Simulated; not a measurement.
# InH₂+ (singlet): correlated methods under varied settings at angle H2–In1–H3 = 105.7°

What do other methods and options give for InH₂+ (singlet) at this geometry, and how long do they take?

Program: an electronic-structure code, Gaussian basis. Level of theory: the settings change from run to run. These are calculated values, not measurements.

18 further runs of the same task are left out: 6 for a known fault of the program, 9 that didn't finish, 3 set aside as unsound or not needed.

### 1 The system

The geometry derives from a PBE0/def2-TZVP stationary point (not a proven minimum). One angle is set to the value named; bond lengths are kept. No spin-orbit coupling is included. Elements past krypton take def2 core potentials.

3 atoms, charge 1, spin multiplicity 1.

Atoms are counted from 1 here; the program's logs count them from 0.

Bond lengths: In1–H2 1.665 Å, In1–H3 1.665 Å. Angles: H2–In1–H3 105.7°.

### 2 CCSDT(Q)/B on RHF/def2-SVP

in.yaml

```yaml
crystal:
  periodic: [false, false, false]
  atoms:
    - {symbol: In, position_ang: [-0.017353, 0.000000, 0.000000]}
    - {symbol: H, position_ang: [0.988388, 0.000000, -1.327419]}
    - {symbol: H, position_ang: [0.988388, 0.000000, 1.327419]}
basis:
  gaussian: {orbitals: def2-SVP}
total_charge: 1
magnetization: {spin_polarized: false}
correlation: {method: ccsdt_q_b, electrons: outside_noble_gas}
output: {forces: true}
```

On the command line:

```bash
dft run in.yaml --threads 1 --pin off --events-out ev --progress --plain --max-ram 2393MiB
```

Standard output, shortened:

```text
Functional definition: HF
  name "HF"
  cite "Fock, Z. Phys. 61, 126 (1930) doi:10.1007/BF01340294"
  parent pbe
[...]
779 factors; integrals over basis functions are off by at most 1.3e-7 eV
[...]
mean field -5170.95000842 eV, -190.0289078137 hartree, gradient 1.1e-6 eV, S^2 0.000000; 0 other end points of the search recorded, 0 dependent functions left out
9 core orbitals not correlated: weight in the atoms' cores, before any rotation towards them, 0.996 or more for the frozen orbitals, at most 0.003 for the correlated occupied ones
reference -5170.95000842 eV, -190.0289078137 hartree; 2, 2 occupied and 25, 25 virtual orbitals, 779 factors
second order -1.34066777 eV of doubles, -0.00000000 eV of singles
cycle   1  -1.65903576 eV  change   -3.2e-1 eV  update   5.6e-2
[...]
cycle  12  -1.87768454 eV  change    1.4e-7 eV  update   2.4e-7
perturbative correction -0.00031538 eV, -0.0000115901 hartree
[...]
Total energy: -5172.82800834 eV, -190.0979230379 hartree
Atom 0 at    -0.017353     0.000000     0.000000 Å, force     0.570605     0.000000     0.000000 eV/Å
Atom 1 at     0.988388     0.000000    -1.327419 Å, force    -0.285302     0.000000    -1.854100 eV/Å
Atom 2 at     0.988388     0.000000     1.327419 Å, force    -0.285302     0.000000     1.854100 eV/Å
Dipole moment:    -0.422892     0.000000    -0.000000 e Å
```

Run time: 1.2 s. Hardware: 1 thread of AMD EPYC 9R45, shared host.

From the report: correlation -1.8780 eV; T1 0.020; largest double amplitude 0.09.

### 3 CISD/def2-SVPD

in.yaml

```yaml
crystal:
  periodic: [false, false, false]
  atoms:
    - {symbol: In, position_ang: [-0.017353, 0.000000, 0.000000]}
    - {symbol: H, position_ang: [0.988388, 0.000000, -1.327419]}
    - {symbol: H, position_ang: [0.988388, 0.000000, 1.327419]}
basis:
  gaussian: {orbitals: def2-SVPD}
total_charge: 1
correlation: {active_space: {ras: {orbitals: [2, 0, 37], electrons: 4, max_holes: 2, max_particles: 2}, fixed_orbitals: true}}
output: {forces: true}
```

The command is unchanged.

Standard output, shortened:

```text
Functional definition: HF
  name "HF"
  cite "Fock, Z. Phys. 61, 126 (1930) doi:10.1007/BF01340294"
  parent pbe
[...]
584 factors; integrals over basis functions are off by at most 2.4e-4 eV
[...]
mean field -5170.95664260 eV, -190.0291516153 hartree, gradient 2.8e-6 eV, S^2 0.000000; 0 other end points of the search recorded, 0 dependent functions left out
reference -5170.95664260 eV, -190.0291516153 hartree; 11, 11 occupied and 37, 37 virtual orbitals, 584 factors
state -5172.81877885 eV, -190.0975838601 hartree
[...]
Total energy: -5172.81877885 eV, -190.0975838601 hartree
Atom 0 at    -0.017353     0.000000     0.000000 Å, force     0.612602     0.000000     0.000000 eV/Å
Atom 1 at     0.988388     0.000000    -1.327419 Å, force    -0.306301    -0.000000    -1.856765 eV/Å
Atom 2 at     0.988388     0.000000     1.327419 Å, force    -0.306301     0.000000     1.856765 eV/Å
Dipole moment:    -0.441153     0.000000     0.000000 e Å
```

Run time: 0.69 s. Hardware: 1 thread of AMD EPYC 9R45, shared host.

From the report: 2,023 determinants.

### 4 CCSD(T) on UHF/def2-TZVP

in.yaml

```yaml
crystal:
  periodic: [false, false, false]
  atoms:
    - {symbol: In, position_ang: [-0.017353, 0.000000, 0.000000]}
    - {symbol: H, position_ang: [0.988388, 0.000000, -1.327419]}
    - {symbol: H, position_ang: [0.988388, 0.000000, 1.327419]}
basis:
  gaussian: {orbitals: def2-TZVP}
total_charge: 1
magnetization: {spin_polarized: true, initial_magnetization: 0}
correlation: {method: ccsd_t, electrons: outside_noble_gas}
output: {forces: true}
```

The command is unchanged.

Standard output, shortened:

```text
Functional definition: HF
  name "HF"
  cite "Fock, Z. Phys. 61, 126 (1930) doi:10.1007/BF01340294"
  parent pbe
[...]
591 factors; integrals over basis functions are off by at most 5.5e-4 eV
[...]
mean field -5171.20168867 eV, -190.0381568924 hartree, gradient 1.2e-6 eV, S^2 0.000000; 3 other end points of the search recorded, 0 dependent functions left out
determinant -5171.20168867 eV, -190.0381568924 hartree, with singles and doubles -5173.23211627 eV, -190.1127737301 hartree
determinant -5168.77297166 eV, -189.9489031884 hartree, with singles and doubles -5170.49364214 eV, -190.0121366621 hartree
9 core orbitals not correlated: weight in the atoms' cores, before any rotation towards them, 0.996 or more for the frozen orbitals, at most 0.003 for the correlated occupied ones
reference -5171.20168867 eV, -190.0381568924 hartree; 2, 2 occupied and 51, 51 virtual orbitals, 591 factors
second order -1.47972739 eV of doubles, -0.00000000 eV of singles
cycle   1  -1.96418982 eV  change   -1.1e-1 eV  update   2.0e-2
[...]
cycle  12  -1.97436467 eV  change    2.1e-8 eV  update   4.0e-8
perturbative correction -0.02346040 eV, -0.0008621536 hartree
[...]
Total energy: -5173.19951374 eV, -190.1115756093 hartree
Atom 0 at    -0.017353     0.000000     0.000000 Å, force     0.620130    -0.000000    -0.000000 eV/Å
Atom 1 at     0.988388     0.000000    -1.327419 Å, force    -0.310065     0.000000    -1.769579 eV/Å
Atom 2 at     0.988388     0.000000     1.327419 Å, force    -0.310065     0.000000     1.769579 eV/Å
Dipole moment:    -0.421893     0.000000     0.000000 e Å
```

Run time: 1.9 s. Hardware: 1 thread of AMD EPYC 9R45, shared host; peak memory 0.25 GiB.

From the report: ⟨S²⟩ of the determinant 0.000 (pure singlet: 0.00); correlation -1.9978 eV; T1 0.017; largest double amplitude 0.08.

### 5 CISD/def2-TZVP

Edit in.yaml of step 4 so:

```diff
@@ -9,4 +9,3 @@
 total_charge: 1
-magnetization: {spin_polarized: true, initial_magnetization: 0}
-correlation: {method: ccsd_t, electrons: outside_noble_gas}
+correlation: {active_space: {ras: {orbitals: [2, 0, 51], electrons: 4, max_holes: 2, max_particles: 2}, fixed_orbitals: true}}
 output: {forces: true}
```

Same command.

Standard output, shortened:

```text
Functional definition: HF
  name "HF"
  cite "Fock, Z. Phys. 61, 126 (1930) doi:10.1007/BF01340294"
  parent pbe
[...]
591 factors; integrals over basis functions are off by at most 5.5e-4 eV
[...]
mean field -5171.20168867 eV, -190.0381568924 hartree, gradient 1.7e-6 eV, S^2 0.000000; 0 other end points of the search recorded, 0 dependent functions left out
reference -5171.20168867 eV, -190.0381568924 hartree; 11, 11 occupied and 51, 51 virtual orbitals, 591 factors
state -5173.12778316 eV, -190.1089395591 hartree
[...]
Total energy: -5173.12778316 eV, -190.1089395591 hartree
Atom 0 at    -0.017353     0.000000     0.000000 Å, force     0.664443    -0.000000    -0.000000 eV/Å
Atom 1 at     0.988388     0.000000    -1.327419 Å, force    -0.332221     0.000000    -1.767441 eV/Å
Atom 2 at     0.988388     0.000000     1.327419 Å, force    -0.332221     0.000000     1.767441 eV/Å
Dipole moment:    -0.431322    -0.000000     0.000000 e Å
```

Wall time 1.4 s (1 thread of AMD EPYC 9R45, shared host); peak memory 0.3 GiB.

From the report: 3,731 determinants.

### 6 CASSCF(2,10)/def2-SVPD

in.yaml

```yaml
crystal:
  periodic: [false, false, false]
  atoms:
    - {symbol: In, position_ang: [-0.017353, 0.000000, 0.000000]}
    - {symbol: H, position_ang: [0.988388, 0.000000, -1.327419]}
    - {symbol: H, position_ang: [0.988388, 0.000000, 1.327419]}
basis:
  gaussian: {orbitals: def2-SVPD}
total_charge: 1
correlation: {active_space: {window: {electrons: 2, orbitals: 10}, states: [{multiplicity: 1, weights: [1, 1, 1, 0.5]}], root: 0}}
```

The command is unchanged.

Standard output:

```text
Functional definition: HF
  name "HF"
  cite "Fock, Z. Phys. 61, 126 (1930) doi:10.1007/BF01340294"
  parent pbe
  exchange = exact_x
  correlation = 0
998 factors; integrals over basis functions are off by at most 1.2e-7 eV
mean field evaluation 1: about -5170.4882 eV, gradient 9.8e0 eV
mean field evaluation 2: about -5170.4917 eV, gradient 9.8e0 eV
mean field evaluation 4: about -5170.9540 eV, gradient 6.4e-1 eV
mean field evaluation 8: about -5170.9567 eV, gradient 1.9e-4 eV
mean field -5170.95668541 eV, -190.0291531884 hartree, gradient 2.8e-6 eV, S^2 0.000000; 0 other end points of the search recorded, 0 dependent functions left out
reference -5170.95668541 eV, -190.0291531884 hartree; 11, 11 occupied and 37, 37 virtual orbitals, 998 factors
state -5171.56042750 eV, -190.0513403012 hartree
state -5167.55342277 eV, -189.9040855934 hartree
state -5165.74185551 eV, -189.8375117243 hartree
state -5161.50387546 eV, -189.6817688303 hartree
Total energy: -5171.56042750 eV, -190.0513403012 hartree
```

Run time: 3.1 s. Hardware: 1 thread of AMD EPYC 9R45, shared host.

From the report: 100 determinants; active occupations (of the averaged states) 1.26, 0.29, 0.29, 0.14, 0.02, 0.00, 0.00, 0.00, 0.00, 0.00.

### 7 The runs in one table

```
                                             level         correlated  functions  energy (eV)    time
                        CCSDT(Q)/B on RHF/def2-SVP  outside noble gas         36   -5172.8280   1.2 s
                                    CISD/def2-SVPD  outside noble gas         48   -5172.8188  0.69 s
                          CCSD(T) on UHF/def2-TZVP  outside noble gas         62   -5173.1995   1.9 s
                                    CISD/def2-TZVP  outside noble gas         62   -5173.1278   1.4 s
CASSCF(2,10)/def2-SVPD (lowest root of an average)                            48   -5171.5604   3.1 s
```

### 8 What came out

```
quantity                                                      value
    runs                                                          5
quickest                                     CISD/def2-SVPD, 0.69 s
 slowest  CASSCF(2,10)/def2-SVPD (lowest root of an average), 3.1 s
```

In words: Total energies in different bases, with other cores or another treatment of relativity can't be set against each other. CASSCF(2,10)/def2-SVPD (lowest root of an average) took 4 times as long as CISD/def2-SVPD; the jobs differ in more than the method.
